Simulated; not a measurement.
# Cu: energies, forces and stress near the listed structure

Aim: see how energy, forces, stress and gap of Cu answer to further strains and shifts, swapped elements. Nothing is relaxed unless a step says so.

Program: an electronic-structure code. Level of theory: DFT PBEsol, scalar-relativistic, plane waves, PAW. These are calculated values, not measurements.

1 further run of the same task is left out (set aside as unsound or not needed).

### 1 The starting structure

The structure is cubic, space group Fm-3m (No. 225). Conventional cell: a = 3.615 Å, b = 3.615 Å, c = 3.615 Å, α = 90.00°, β = 90.00°, γ = 90.00°. Cu (site symmetry m-3m) has 12 Cu at 2.56 Å as nearest neighbours.

Structure file:

```
CELL_PARAMETERS angstrom
0.00000 1.80750 1.80750
1.80750 0.00000 1.80750
1.80750 1.80750 0.00000
ATOMIC_POSITIONS crystal
Cu 0.00000 0.00000 0.00000
```

The structure comes from the Crystallography Open Database.

### 2 A change within the space group

The change: strain xx, yy, zz, yz, xz, xy = -3.8, -3.8, -3.8, +0.0, +0.0, +0.0 %.

File input.yaml:

```yaml
crystal:
  lattice:
    - [0.0, 1.7396103, 1.7396103]
    - [1.7396103, 0.0, 1.7396103]
    - [1.7396103, 1.7396103, 0.0]
  atoms:
    - { symbol: Cu, position: [0.0, 0.0, 0.0] }
basis:
  ecutwfc: 420
kpoints:
  mp_grid: { grid: [20, 20, 20] }
hamiltonian:
  xc: pbesol
scf:
  occupations: { method: gaussian, width: 0.1 }
output:
  forces: true
  stress: true
  eigenvalues: true
```

Run with:

```console
> dft run input.yaml --threads 1 --pin off --max-ram 1331MiB --backend cpu --events-out ev --progress --plain --runs-dir out
```

The log of the run:

```text
Warning: RAYON_NUM_THREADS=1 ignored (pool sized by the plan → 1); use --threads N
Engine: dft, x86_64-unknown-linux-gnu
Pseudopotentials: kind: paw
Pseudopotential: Cu, paw, valence charge 19, recommended cutoff 420 eV (normal), Cu.paw
Functional definition: PBEsol
  exchange = pbesol_x
  correlation = pbesol_c
Crystal: 1 atoms, lattice volume = 10.529 Å³
Basis set: ecut = 420 eV, 181 PW (Γ), exchange–correlation on 36×36×36 points (8 copies of the dense FFT grid, shifted against one another)
Bands: 14, of which v1, the nominal top of the filled ones, is band 10 counted from 1 (9 counted from 0)
Symmetry: 48 space group operations
Space group: Fm-3m (ITA 225), of the structure as read, at distance tolerance 2.2e-5 Å
k-points: 256 of 8000
Non-local potential: Cu, projectors of the file, l = 0: 3, l = 1: 2, l = 2: 3, l = 3: 1
PAW form: soft (Blöchl's): semilocal exchange-correlation on the pseudo side does not see the compensation charge
PAW frozen core: Cu, regenerated for the run's functional, and the local potential with it (the file was generated under x = pbe(κ = 0.804, μ = 0.2195149727645171), c = pbe(β = 0.06672455060314922))
PAW one-centre angular grid: Cu, 590 points (default); XC on 64 Gauss nodes
Initial density: superposition of atomic densities (neutral atoms: chi_scale 0, normalization atom), corrected by the library's trained network
Initial wavefunctions: pseudopotential atomic-orbital guess
Functional: x = pbesol(κ = 0.804, μ = 0.12345679012345678), c = pbesol(β = 0.046)
SCF iter   1: F=—  HF=-6588.746595 eV  |F-HF|=—  |Δ(HF+E_count)|=         —  Δρ=1.99e-2  dr2=2.08e-2  ethr=1.77e-3  ⟨swp⟩=5.2  Hψ=18115  notcnv=0
preconditioner: auto → none  [metal: Δε(μ)=0.053 eV  Ē_g=18.350 eV  σ=0.100 eV  W_gap=0.29  n_scr=0 (ndim 8)  ℏωp=38.0 eV  f_vac=0.000  D(μ)=0.26/eV (n_scr^D=0)]
SCF iter   2: F=—  HF=-6588.741416 eV  |F-HF|=—  |Δ(HF+E_count)|=   5.18e-3  Δρ=1.08e-3  dr2=6.43e-5  ethr=1.09e-4  ⟨swp⟩=2.8  Hψ=7646  notcnv=0  defer=92
SCF iter   3: F=—  HF=-6588.741382 eV  |F-HF|=—  |Δ(HF+E_count)|=   3.39e-5  Δρ=9.71e-4  dr2=3.51e-5  ethr=3.39e-7  ⟨swp⟩=2.0  Hψ=5917  notcnv=0  defer=92
SCF iter   4: F=—  HF=-6588.741404 eV  |F-HF|=—  |Δ(HF+E_count)|=   2.18e-5  Δρ=5.70e-5  dr2=1.07e-7  ethr=1.85e-7  ⟨swp⟩=1.0  Hψ=3482  notcnv=0  defer=92
iter 5 did not close the SCF: its close was put off for the readings that it lacked (scf_convergence_deferred on its scf_iter line)
SCF iter   5: F=-6588.741404 eV  HF=-6588.741404 eV  |F-HF|=8.73e-11  |Δ(HF+E_count)|=   2.66e-7  Δρ=2.24e-6  dr2=1.72e-10  ethr=5.61e-10  ⟨swp⟩=2.5  Hψ=4796  notcnv=0  defer=92
SCF iter   6: F=-6588.741404 eV  HF=-6588.741404 eV  |F-HF|=9.09e-13  |Δ(HF+E_count)|=  2.01e-10  Δρ=1.02e-7  dr2=4.26e-13  ethr=1.00e-12  ⟨swp⟩=2.4  Hψ=11756  notcnv=0
SCF 1 converged in 6 iterations: F = -6588.741404 eV  dr2 = 4.26e-13
SCF converged after 6 iterations
Free energy (F): -6588.741404 eV
Harris-Foulkes:  -6588.741404 eV  (|F-HF|=9.09e-13)
Internal energy: -6588.740133 eV  (E = F + TS)
E sigma→0 (E₀):  -6588.740768 eV
Entropy (-TS):   -0.001270 eV (-1.270 meV/atom)
Fermi energy:    19.195816 eV
--- Per-component energies (eV) ---
  E_band       = -317.765725
  E_kinetic    = 301.773937
  E_local      = -3835.658042  (includes V_loc(G=0)·N_el)
  E_nonlocal   = 390.460032
  E_hartree    = 1694.724703
  E_xc         = -90.140577
  E_vxc        = -116.874230  (∫ρ·V_xc dr)
  E_paw        = -1625.006225  (= ΣΔE_a)
  E_vpaw       = -446.917095  (= ΣTr[D̂ρ^β])
  E_aug_tail   = 0.000306  (compensation charges beyond the density's cutoff)
  E_ewald      = -3425.100470
  E_core_change = 0.206202  (= ΣΔE_core)
  E_smearing   = -0.001270  (= −TS)
  E_closure    = 0.000000  (closes the sum)
  Σ components = -6588.741404   (vs F -6588.741404, Δ=0.00e0)
--- Forces (eV/Å), atoms counted from 1 ---
  atom   1  Cu    -0.00000000     0.00000000    -0.00000000
  max |Σ_I F_I| component: 6.57e-32 eV/Å
--- Stress (GPa, compression-positive) ---
       14.470670       0.000000       0.000000
        0.000000      14.470670      -0.000000
        0.000000      -0.000000      14.470670
  P = ⅓ Tr σ = 14.4707 GPa (144.707 kbar)
--- Band table (eV; the first three rows and the last of 256) ---
  k-point 0: bands = ["-93.3456", "-50.7743", "-50.7743", "-50.7743", "8.8371", "15.8216", "15.8216", "15.8216", "16.8297", "16.8297", "42.7092", "46.0952", "46.0952", "46.0952"]
  k-point 1: bands = ["-93.3450", "-50.7785", "-50.7749", "-50.7749", "8.9364", "15.7973", "15.8427", "15.8427", "16.8209", "16.8209", "42.3044", "44.7173", "45.7858", "45.7858"]
  k-point 2: bands = ["-93.3433", "-50.7907", "-50.7767", "-50.7767", "9.2312", "15.7298", "15.8991", "15.8991", "16.8011", "16.8011", "40.4780", "43.7540", "45.1814", "45.1814"]
  k-point 255: bands = ["-93.3137", "-50.8871", "-50.8871", "-50.8397", "14.4441", "15.1844", "15.1844", "16.7691", "17.6881", "25.8174", "25.8174", "28.0814", "29.0181", "49.0738"]
```

Run time: 12 s. Hardware: 1 thread of an x86-64 CPU, shared host; peak memory 0.33 GiB.

### 3 A distortion of lower symmetry

The change: strain xx, yy, zz, yz, xz, xy = -1.7, -1.7, -1.7, +2.0, +2.0, -2.0 %.

File input.yaml:

```yaml
crystal:
  lattice:
    - [0.0, 1.812940575, 1.812940575]
    - [1.812940575, 0.0, 1.812940575]
    - [1.740640575, 1.740640575, 0.0723]
  atoms:
    - { symbol: Cu, position: [0.0, 0.0, 0.0] }
basis:
  ecutwfc: 420
kpoints:
  mp_grid: { grid: [18, 18, 18] }
hamiltonian:
  xc: pbesol
scf:
  occupations: { method: gaussian, width: 0.1 }
output:
  forces: true
  stress: true
  eigenvalues: true
```

Run with:

```console
> dft run input.yaml --threads 1 --pin off --max-ram 1331MiB --backend cpu --events-out ev --progress --plain --runs-dir out
```

The log of the run:

```text
Warning: RAYON_NUM_THREADS=1 ignored (pool sized by the plan → 1); use --threads N
[... 6 set-up lines as earlier in the session ...]
Crystal: 1 atoms, lattice volume = 11.204 Å³
Basis set: ecut = 420 eV, 217 PW (Γ), exchange–correlation on 36×36×36 points (8 copies of the dense FFT grid, shifted against one another)
Bands: 14, of which v1, the nominal top of the filled ones, is band 10 counted from 1 (9 counted from 0)
Symmetry: 12 space group operations
Space group: R-3m (ITA 166), of the structure as read, at distance tolerance 2.2e-5 Å
k-points: 580 of 5832
[... 7 set-up lines as earlier in the session ...]
SCF iter   1: F=—  HF=-6588.762390 eV  |F-HF|=—  |Δ(HF+E_count)|=         —  Δρ=2.10e-2  dr2=2.53e-2  ethr=1.77e-3  ⟨swp⟩=5.3  Hψ=40807  notcnv=0
preconditioner: auto → none  [metal: Δε(μ)=0.007 eV  Ē_g=17.569 eV  σ=0.100 eV  W_gap=0.04  n_scr=0 (ndim 8)  ℏωp=36.8 eV  f_vac=0.000  D(μ)=0.35/eV (n_scr^D=0)]
SCF iter   2: F=—  HF=-6588.756440 eV  |F-HF|=—  |Δ(HF+E_count)|=   5.95e-3  Δρ=1.01e-3  dr2=4.93e-5  ethr=1.33e-4  ⟨swp⟩=2.8  Hψ=17353  notcnv=0  defer=216
SCF iter   3: F=—  HF=-6588.756419 eV  |F-HF|=—  |Δ(HF+E_count)|=   2.14e-5  Δρ=9.73e-4  dr2=4.15e-5  ethr=2.59e-7  ⟨swp⟩=2.0  Hψ=13438  notcnv=0  defer=216
SCF iter   4: F=—  HF=-6588.756443 eV  |F-HF|=—  |Δ(HF+E_count)|=   2.37e-5  Δρ=6.96e-5  dr2=2.06e-7  ethr=2.19e-7  ⟨swp⟩=1.0  Hψ=7889  notcnv=0  defer=216
iter 5 did not close the SCF: its close was put off for the readings that it lacked (scf_convergence_deferred on its scf_iter line)
SCF iter   5: F=-6588.756442 eV  HF=-6588.756442 eV  |F-HF|=1.76e-10  |Δ(HF+E_count)|=   1.59e-7  Δρ=3.15e-6  dr2=4.97e-10  ethr=1.08e-9  ⟨swp⟩=2.2  Hψ=10788  notcnv=0  defer=216
SCF iter   6: F=-6588.756442 eV  HF=-6588.756442 eV  |F-HF|=3.64e-12  |Δ(HF+E_count)|=  3.52e-10  Δρ=1.42e-7  dr2=6.66e-13  ethr=2.61e-12  ⟨swp⟩=2.6  Hψ=27097  notcnv=0
SCF 1 converged in 6 iterations: F = -6588.756442 eV  dr2 = 6.66e-13
SCF converged after 6 iterations
Free energy (F): -6588.756442 eV
Harris-Foulkes:  -6588.756442 eV  (|F-HF|=3.64e-12)
Internal energy: -6588.754677 eV  (E = F + TS)
E sigma→0 (E₀):  -6588.755560 eV
Entropy (-TS):   -0.001766 eV (-1.766 meV/atom)
Fermi energy:    17.746970 eV
--- Per-component energies (eV) ---
  E_band       = -342.032666
  E_kinetic    = 300.830099
  E_local      = -3955.115089  (includes V_loc(G=0)·N_el)
  E_nonlocal   = 390.969295
  E_hartree    = 1742.758553
  E_xc         = -89.515814
  E_vxc        = -116.042078  (∫ρ·V_xc dr)
  E_paw        = -1625.675536  (= ΣΔE_a)
  E_vpaw       = -448.192291  (= ΣTr[D̂ρ^β])
  E_aug_tail   = 0.000256  (compensation charges beyond the density's cutoff)
  E_ewald      = -3353.212643
  E_core_change = 0.206202  (= ΣΔE_core)
  E_smearing   = -0.001766  (= −TS)
  E_closure    = -0.000000  (closes the sum)
  Σ components = -6588.756442   (vs F -6588.756442, Δ=0.00e0)
--- Forces (eV/Å), atoms counted from 1 ---
  atom   1  Cu    -0.00000000     0.00000000     0.00000000
  max |Σ_I F_I| component: 8.22e-33 eV/Å
--- Stress (GPa, compression-positive) ---
        2.313026       3.784042      -3.784042
        3.784042       2.313026      -3.784042
       -3.784042      -3.784042       2.313026
  P = ⅓ Tr σ = 2.3130 GPa (23.130 kbar)
--- Band table (eV; the first three rows and the last of 580) ---
  k-point 0: bands = ["-94.6446", "-52.1005", "-52.0873", "-52.0873", "7.8886", "14.4224", "14.4224", "14.8105", "15.5123", "15.5123", "40.3981", "42.6612", "42.6612", "45.3581"]
  k-point 1: bands = ["-94.6440", "-52.1053", "-52.0882", "-52.0882", "8.0165", "14.4585", "14.4585", "14.7754", "15.4924", "15.4924", "40.3122", "42.2438", "42.2438", "43.8835"]
  k-point 2: bands = ["-94.6419", "-52.1193", "-52.0907", "-52.0907", "8.3955", "14.5576", "14.5576", "14.6794", "15.4417", "15.4417", "39.5063", "41.3553", "41.4911", "41.4911"]
  k-point 579: bands = ["-94.6229", "-52.2042", "-52.1450", "-52.1361", "13.4905", "13.5414", "14.2012", "15.4276", "16.0911", "21.0313", "22.4164", "30.0651", "30.5727", "44.8765"]
```

It took 24 s on 1 thread of an x86-64 CPU, shared host; peak memory 0.39 GiB.

### 4 A distortion of lower symmetry

The change: strain xx, yy, zz, yz, xz, xy = +1.5, +1.5, +1.5, -6.0, -6.0, +6.0 %.

Edit input.yaml of step 3 so:

```diff
@@ -2,5 +2,5 @@
   lattice:
-    - [0.0, 1.812940575, 1.812940575]
-    - [1.812940575, 0.0, 1.812940575]
-    - [1.740640575, 1.740640575, 0.0723]
+    - [0.0, 1.725385275, 1.725385275]
+    - [1.725385275, 0.0, 1.725385275]
+    - [1.942285275, 1.942285275, -0.2169]
   atoms:
```

Run with:

```console
> dft run input.yaml --threads 1 --pin off --max-ram 1331MiB --backend cpu --events-out ev --progress --plain --runs-dir out
```

The log of the run:

```text
Warning: RAYON_NUM_THREADS=1 ignored (pool sized by the plan → 1); use --threads N
[... 6 set-up lines as earlier in the session ...]
Crystal: 1 atoms, lattice volume = 12.210 Å³
Basis set: ecut = 420 eV, 229 PW (Γ), exchange–correlation on 36×36×40 points (8 copies of the dense FFT grid, shifted against one another)
Bands: 14, of which v1, the nominal top of the filled ones, is band 10 counted from 1 (9 counted from 0)
[... 1 set-up line as earlier in the session ...]
Space group: R-3m (ITA 166), of the structure as read, at distance tolerance 2.3e-5 Å
k-points: 580 of 5832
[... 7 set-up lines as earlier in the session ...]
SCF iter   1: F=—  HF=-6588.637026 eV  |F-HF|=—  |Δ(HF+E_count)|=         —  Δρ=2.17e-2  dr2=3.03e-2  ethr=1.77e-3  ⟨swp⟩=5.4  Hψ=40674  notcnv=0
preconditioner: auto → none  [metal: Δε(μ)=0.015 eV  Ē_g=16.649 eV  σ=0.100 eV  W_gap=0.08  n_scr=2 (ndim 8)  ℏωp=35.2 eV  f_vac=0.000  D(μ)=0.31/eV (n_scr^D=0)  sad-step TF]
SCF iter   2: F=—  HF=-6588.630760 eV  |F-HF|=—  |Δ(HF+E_count)|=   6.27e-3  Δρ=5.86e-3  dr2=2.50e-3  ethr=1.59e-4  ⟨swp⟩=2.4  Hψ=15741  notcnv=0  defer=172
SCF iter   3: F=—  HF=-6588.630310 eV  |F-HF|=—  |Δ(HF+E_count)|=   4.51e-4  Δρ=1.39e-3  dr2=1.45e-4  ethr=1.32e-5  ⟨swp⟩=1.0  Hψ=7898  notcnv=0  defer=172
SCF iter   4: F=—  HF=-6588.630258 eV  |F-HF|=—  |Δ(HF+E_count)|=   5.18e-5  Δρ=5.34e-5  dr2=7.75e-8  ethr=7.65e-7  ⟨swp⟩=1.8  Hψ=10222  notcnv=0  defer=172
SCF iter   5: F=—  HF=-6588.630255 eV  |F-HF|=—  |Δ(HF+E_count)|=   2.98e-6  Δρ=8.94e-6  dr2=4.26e-9  ethr=4.08e-10  ⟨swp⟩=2.0  Hψ=13284  notcnv=0  defer=172
SCF iter   6: F=-6588.630255 eV  HF=-6588.630255 eV  |F-HF|=1.82e-12  |Δ(HF+E_count)|=   5.61e-9  Δρ=3.37e-7  dr2=1.04e-11  ethr=2.24e-11  ⟨swp⟩=2.6  Hψ=27368  notcnv=0
SCF 1 converged in 6 iterations: F = -6588.630255 eV  dr2 = 1.04e-11
SCF converged after 6 iterations
Free energy (F): -6588.630255 eV
Harris-Foulkes:  -6588.630255 eV  (|F-HF|=1.82e-12)
Internal energy: -6588.628694 eV  (E = F + TS)
E sigma→0 (E₀):  -6588.629474 eV
Entropy (-TS):   -0.001561 eV (-1.561 meV/atom)
Fermi energy:    15.922450 eV
--- Per-component energies (eV) ---
  E_band       = -373.796400
  E_kinetic    = 300.026981
  E_local      = -4142.632594  (includes V_loc(G=0)·N_el)
  E_nonlocal   = 391.908117
  E_hartree    = 1821.026779
  E_xc         = -88.808831
  E_vxc        = -115.100208  (∫ρ·V_xc dr)
  E_paw        = -1626.668787  (= ΣΔE_a)
  E_vpaw       = -450.052727  (= ΣTr[D̂ρ^β])
  E_aug_tail   = 0.000271  (compensation charges beyond the density's cutoff)
  E_ewald      = -3243.686833
  E_core_change = 0.206202  (= ΣΔE_core)
  E_smearing   = -0.001561  (= −TS)
  E_closure    = -0.000000  (closes the sum)
  Σ components = -6588.630255   (vs F -6588.630255, Δ=0.00e0)
--- Forces (eV/Å), atoms counted from 1 ---
  atom   1  Cu     0.00000000    -0.00000000    -0.00000000
  max |Σ_I F_I| component: 3.29e-32 eV/Å
--- Stress (GPa, compression-positive) ---
       -5.572788      -8.291649       8.291649
       -8.291649      -5.572788       8.291649
        8.291649       8.291649      -5.572788
  P = ⅓ Tr σ = -5.5728 GPa (-55.728 kbar)
--- Band table (eV; the first three rows and the last of 580) ---
  k-point 0: bands = ["-96.3422", "-53.8234", "-53.8234", "-53.7601", "6.6814", "12.3842", "12.9993", "12.9993", "13.9225", "13.9225", "32.9501", "37.6923", "40.9022", "43.5407"]
  k-point 1: bands = ["-96.3421", "-53.8235", "-53.8235", "-53.7617", "6.7660", "12.3768", "13.0000", "13.0000", "13.9286", "13.9286", "31.7716", "38.9440", "40.8925", "43.2633"]
  k-point 2: bands = ["-96.3417", "-53.8239", "-53.8239", "-53.7660", "7.0170", "12.3580", "13.0008", "13.0008", "13.9477", "13.9477", "29.6119", "40.6923", "41.4655", "42.7534"]
  k-point 579: bands = ["-96.3199", "-53.9273", "-53.9219", "-53.7649", "12.2144", "12.2735", "12.6354", "13.2935", "14.1274", "20.3809", "21.5222", "26.8162", "27.0893", "36.9690"]
```

It took 25 s on 1 thread of an x86-64 CPU, shared host; peak memory 0.39 GiB.

### 5 Substitution of an element, cell strained: Cu → Au, first probe

Against the listed cell: Au takes all sites of Cu, and lengths are scaled by 1.018 as a first guess of the size; strain xx, yy, zz, yz, xz, xy = +3.5, +3.5, +3.5, +0.0, +0.0, +0.0 %.

File input.yaml:

```yaml
crystal:
  lattice:
    - [0.0, 1.9054204909, 1.9054204909]
    - [1.9054204909, 0.0, 1.9054204909]
    - [1.9054204909, 1.9054204909, 0.0]
  atoms:
    - { symbol: Au, position: [0.0, 0.0, 0.0] }
basis:
  ecutwfc: 420
kpoints:
  mp_grid: { grid: [8, 8, 8] }
hamiltonian:
  xc: pbesol
scf:
  occupations: { method: gaussian, width: 0.1 }
output:
  forces: true
  stress: true
  eigenvalues: true
```

Run with:

```console
> dft run input.yaml --threads 1 --pin off --max-ram 1331MiB --backend cpu --events-out ev --progress --plain --runs-dir out
```

The log of the run:

```text
[... 28 lines left out ...]
SCF 1 converged in 6 iterations: F = -13006.517858 eV  dr2 = 1.12e-10
SCF converged after 6 iterations
Free energy (F): -13006.517858 eV
Harris-Foulkes:  -13006.517858 eV  (|F-HF|=5.09e-11)
Internal energy: -13006.511755 eV  (E = F + TS)
E sigma→0 (E₀):  -13006.514806 eV
Entropy (-TS):   -0.006103 eV (-6.103 meV/atom)
Fermi energy:    27.073254 eV
--- Per-component energies (eV) ---
  E_band       = -106.813834
  E_kinetic    = 611.750952
  E_local      = -1393.206911  (includes V_loc(G=0)·N_el)
  E_nonlocal   = 77.606623
  E_hartree    = 619.810707
  E_xc         = -229.617266
  E_vxc        = -278.662951  (∫ρ·V_xc dr)
  E_paw        = -9566.119316  (= ΣΔE_a)
  E_vpaw       = -363.924064  (= ΣTr[D̂ρ^β])
  E_aug_tail   = 0.001306  (compensation charges beyond the density's cutoff)
  E_ewald      = -3127.047329
  E_core_change = 0.309479  (= ΣΔE_core)
  E_smearing   = -0.006103  (= −TS)
  E_closure    = 0.000000  (closes the sum)
  Σ components = -13006.517858   (vs F -13006.517858, Δ=0.00e0)
--- Forces (eV/Å), atoms counted from 1 ---
  atom   1  Au    -0.00000000     0.00000000     0.00000000
  max |Σ_I F_I| component: 1.23e-31 eV/Å
--- Stress (GPa, compression-positive) ---
       66.740902      -0.000000      -0.000000
        0.000000      66.740902       0.000000
        0.000000       0.000000      66.740902
  P = ⅓ Tr σ = 66.7409 GPa (667.409 kbar)
--- Band table (eV; the first three rows and the last of 29) ---
  k-point 0: bands = ["-79.4011", "-30.6149", "-30.6149", "-30.6149", "14.5429", "20.9068", "20.9068", "20.9068", "23.1099", "23.1099", "40.7816", "45.9714", "45.9714", "45.9714"]
  k-point 1: bands = ["-79.3960", "-30.6893", "-30.6256", "-30.6256", "15.1904", "20.6695", "21.1349", "21.1349", "23.0096", "23.0096", "41.6897", "43.3827", "46.9404", "46.9404"]
  k-point 2: bands = ["-79.3837", "-30.8665", "-30.6513", "-30.6513", "16.6681", "20.6412", "21.2911", "21.2911", "23.3074", "23.3074", "39.3120", "42.5414", "49.1477", "49.1477"]
  k-point 28: bands = ["-79.3547", "-30.9453", "-30.9453", "-30.8063", "19.0141", "20.1875", "20.1875", "22.7834", "25.3243", "32.8472", "33.9953", "33.9953", "37.8139", "51.0178"]
```

Run time: 2.1 s. Hardware: 1 thread of an x86-64 CPU, shared host; peak memory 0.28 GiB.

(Continued in part 2 of 2.)
